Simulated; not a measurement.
# CH6OSi2: one molecule under many settings, part 2 of 2

Gaussian basis; the settings change from run to run.

**9. PBE0-DH/def2-mTZVPP**

This run has relativity set to none.

Contents of in.yaml:

```yaml
crystal:
  periodic: [false, false, false]
  atoms:
    - {symbol: O, position_ang: [-1.254849, 1.165008, -1.151244]}
    - {symbol: Si, position_ang: [-0.397106, 0.520281, 0.085144]}
    - {symbol: C, position_ang: [1.225568, -0.139616, -0.349948]}
    - {symbol: Si, position_ang: [0.424308, -1.842682, 0.245594]}
    - {symbol: H, position_ang: [-2.193176, 1.317591, -1.028450]}
    - {symbol: H, position_ang: [-0.604918, 1.225319, 1.366636]}
    - {symbol: H, position_ang: [1.465169, -0.130753, -1.411249]}
    - {symbol: H, position_ang: [2.061628, 0.193165, 0.259715]}
    - {symbol: H, position_ang: [0.447130, -1.416578, 1.715985]}
    - {symbol: H, position_ang: [-1.090552, -0.942935, 0.270718]}
basis:
  gaussian: {orbitals: def2-mTZVPP}
hamiltonian: {xc: {name: PBE0-DH}, pseudopotentials: {relativity: none}}
output: {forces: true}
```

Started as:

```console
$ dft run in.yaml --threads 2 --pin off --events-out ev --progress --plain --max-ram 4352MiB
```

The log of the run:

```text
Functional definition: PBE0-DH
  name "PBE0-DH"
  cite "Brémond & Adamo, J. Chem. Phys. 135, 024106 (2011) doi:10.1063/1.3604569"
  cite "Perdew, Burke & Ernzerhof, Phys. Rev. Lett. 77, 3865 (1996) doi:10.1103/PhysRevLett.77.3865"
  parameter a = 1/2
  parameter c = 1/8
  exchange = (1 - a)*pbe_x + a*exact_x
  correlation = (1 - c)*pbe_c + c*(mp2_os + mp2_ss)
1183 factors; integrals over basis functions are off by at most 1.3e-3 eV
mean field evaluation 1: about -18918.2995 eV, gradient 5.6e1 eV
mean field evaluation 2: about -18918.2980 eV, gradient 5.6e1 eV
mean field evaluation 4: about -18924.2106 eV, gradient 4.9e0 eV
mean field evaluation 8: about -18924.2598 eV, gradient 3.4e-1 eV
mean field evaluation 16: about -18924.2602 eV, gradient 7.4e-5 eV
mean field -18924.26023640 eV, -695.4537363632 hartree, gradient 6.9e-6 eV, S^2 0.000000; 0 other end points of the search recorded, 0 dependent functions left out
12 core orbitals not correlated: weight in the atoms' cores, before any rotation towards them, 1.000 or more for the frozen orbitals, at most 0.000 for the correlated occupied ones
reference -18924.26025607 eV, -695.4537370861 hartree; 12, 12 occupied and 103, 103 virtual orbitals, 1183 factors
second order -19.18882596 eV of doubles, -0.00000000 eV of singles
the calculation of the forces begins
Total energy: -18926.65885931 eV, -695.5418841296 hartree
Atom 0 at    -1.254849     1.165008    -1.151244 Å, force    -0.167695     0.037124     0.008751 eV/Å
Atom 1 at    -0.397106     0.520281     0.085144 Å, force    -0.065045     0.023954     0.127870 eV/Å
Atom 2 at     1.225568    -0.139616    -0.349948 Å, force     0.038060    -0.029115    -0.026492 eV/Å
Atom 3 at     0.424308    -1.842682     0.245594 Å, force    -0.013040     0.065179     0.144234 eV/Å
Atom 4 at    -2.193176     1.317591    -1.028450 Å, force     0.149507    -0.016172    -0.034000 eV/Å
Atom 5 at    -0.604918     1.225319     1.366636 Å, force     0.016218    -0.073432    -0.113168 eV/Å
Atom 6 at     1.465169    -0.130753    -1.411249 Å, force    -0.019574     0.004285     0.100234 eV/Å
Atom 7 at     2.061628     0.193165     0.259715 Å, force    -0.071554    -0.029237    -0.053339 eV/Å
Atom 8 at     0.447130    -1.416578     1.715985 Å, force     0.017359    -0.052949    -0.133556 eV/Å
Atom 9 at    -1.090552    -0.942935     0.270718 Å, force     0.115764     0.070363    -0.020533 eV/Å
Dipole moment:    -0.241815     0.438607     0.100136 e Å
```

Wall time 7 s (2 threads of Arm Neoverse V2, shared host); peak memory 0.46 GiB.

Largest force 0.172 eV/Å, dipole 2.45 D.

**10. BCCD(T)/def2-mTZVP**

This run has charge -1, multiplicity 2, restricted open-shell orbitals, coordinates scaled by 1.25, a grid of angular degree 23, a point charge of 1.00 e beside it, the search for lower states set to light.

Contents of in.yaml:

```yaml
crystal:
  periodic: [false, false, false]
  atoms:
    - {symbol: O, position_ang: [-1.568562, 1.456260, -1.439056]}
    - {symbol: Si, position_ang: [-0.496382, 0.650352, 0.106430]}
    - {symbol: C, position_ang: [1.531960, -0.174520, -0.437435]}
    - {symbol: Si, position_ang: [0.530385, -2.303353, 0.306992]}
    - {symbol: H, position_ang: [-2.741470, 1.646989, -1.285562]}
    - {symbol: H, position_ang: [-0.756148, 1.531649, 1.708295]}
    - {symbol: H, position_ang: [1.831462, -0.163441, -1.764062]}
    - {symbol: H, position_ang: [2.577034, 0.241456, 0.324643]}
    - {symbol: H, position_ang: [0.558912, -1.770723, 2.144981]}
    - {symbol: H, position_ang: [-1.363190, -1.178669, 0.338398]}
basis:
  gaussian: {orbitals: def2-mTZVP, final_grid: {core_spheres: 8, valence_spheres: 7, degree: 23}, point_charges: [{charge: 1.00, position_ang: [6.576, -0.980, 0.547]}]}
total_charge: -1
magnetization: {spin_polarized: false, initial_magnetization: 1}
hamiltonian: {xc: {name: HF}}
correlation: {method: bccd_t}
scf: {lower_state_search: light}
```

The command is unchanged.

The log of the run:

```text
Functional definition: HF
  name "HF"
  cite "Fock, Z. Phys. 61, 126 (1930) doi:10.1007/BF01340294"
  parent pbe
  exchange = exact_x
  correlation = 0
967 factors; integrals over basis functions are off by at most 1.2e-3 eV
mean field evaluation 1: about -18878.2929 eV, gradient 2.4e1 eV
mean field evaluation 2: about -18878.3693 eV, gradient 2.4e1 eV
mean field evaluation 4: about -18880.6459 eV, gradient 4.3e0 eV
mean field evaluation 8: about -18880.8032 eV, gradient 7.7e-1 eV
mean field evaluation 16: about -18880.8888 eV, gradient 1.6e-1 eV
mean field evaluation 32: about -18880.8484 eV, gradient 5.5e-1 eV
mean field evaluation 64: about -18879.5179 eV, gradient 7.2e0 eV
mean field evaluation 96: about -18878.4328 eV, gradient 1.4e-1 eV
mean field evaluation 128: about -18878.1756 eV, gradient 4.5e-1 eV
mean field -18880.89093581 eV, -693.8599439633 hartree, gradient 3.7e-6 eV, S^2 0.750000; 4 other end points of the search recorded, 0 dependent functions left out
mean field evaluation 160: about -18881.1347 eV, gradient 5.0e-1 eV
mean field evaluation 192: about -18879.9527 eV, gradient 5.1e0 eV
determinant -18880.89093581 eV, -693.8599439633 hartree, with singles and doubles -18897.66287989 eV, -694.4763015398 hartree
determinant -18878.43373703 eV, -693.7696435739 hartree, with singles and doubles -18895.48165812 eV, -694.3961431186 hartree
12 core orbitals not correlated: weight in the atoms' cores, before any rotation towards them, 1.000 or more for the frozen orbitals, at most 0.000 for the correlated occupied ones
reference -18880.89093581 eV, -693.8599439633 hartree; 13, 12 occupied and 80, 81 virtual orbitals, 967 factors
second order -15.32395491 eV of doubles, -0.06823823 eV of singles
cycle   1  -16.70690403 eV  change    6.5e-2 eV  update   2.6e-2
cycle   2  -16.71960749 eV  change   -1.3e-2 eV  update   1.3e-2
cycle   3  -16.71619277 eV  change    3.4e-3 eV  update   1.0e-2
cycle   4  -16.70230617 eV  change    1.4e-2 eV  update   7.8e-3
cycle   5  -16.70880730 eV  change   -6.5e-3 eV  update   4.4e-3
cycle   6  -16.70918287 eV  change   -3.8e-4 eV  update   2.4e-3
cycle   7  -16.70925442 eV  change   -7.2e-5 eV  update   1.4e-3
cycle   8  -16.70958520 eV  change   -3.3e-4 eV  update   9.1e-4
cycle   9  -16.70918569 eV  change    4.0e-4 eV  update   5.1e-4
cycle  10  -16.70886868 eV  change    3.2e-4 eV  update   2.6e-4
cycle  11  -16.70887353 eV  change   -4.8e-6 eV  update   1.5e-4
cycle  12  -16.70890569 eV  change   -3.2e-5 eV  update   8.8e-5
cycle  13  -16.70887785 eV  change    2.8e-5 eV  update   4.7e-5
cycle  14  -16.70888614 eV  change   -8.3e-6 eV  update   2.5e-5
perturbative correction -0.97061826 eV, -0.0356695632 hartree
Total energy: -18898.57044021 eV, -694.5096537664 hartree
```

Run time: 41 s. Hardware: 2 threads of Arm Neoverse V2, shared host; peak memory 1.1 GiB.

**11. The runs in one table**

```csv
level,charge,multiplicity,geometry,functions,energy (eV),time
r2SCAN50/def2-TZVPP,0,1,relaxed,230,-18934.635,6 s
rPW86-PBE/aug-cc-pVTZ,0,1,relaxed,330,-18961.692,19 s
PBE0/ANO-RCC-VTZP,0,1,shaken,212,-18963.842,12 s
wB97/STO-3G,0,1,scaled,34,-18705.930,8 s
rPW86-PBE/def2-TZVPP,0,1,shaken,230,-18959.321,29 s
B3LYP/def2-SVP,0,1,relaxed,94,-18930.740,4.2 s
wB97M-V/def2-TZVP,0,1,shaken,172,-18933.116,12 s
PBE0-DH/def2-mTZVPP,0,1,relaxed,127,-18926.659,7 s
BCCD(T)/def2-mTZVP,-1,2,"scaled, point charge",105,-18898.570,41 s
```

**12. Summary of results**

What follows sums up all 2 parts.

| quantity | value |
| --- | --- |
| runs | 9 |
| quickest | B3LYP/def2-SVP, 4.2 s |
| slowest | BCCD(T)/def2-mTZVP, 41 s |
| spread of total energies, same state and geometry | 35.0 eV |
| dipole, same state and geometry | 2.12 to 2.45 D |

**Reading.** BCCD(T)/def2-mTZVP took 10 times as long as B3LYP/def2-SVP. The jobs differ in tasks and options as well as level. The totals spread over 35 eV; they can't be compared across methods or bases. At the PBE0-D4/def2-TZVP geometry and in the same state, runs without warnings or point charges leave forces up to 0.87 eV/Å (rPW86-PBE/aug-cc-pVTZ), against 12.3 eV/Å where the atoms were moved.
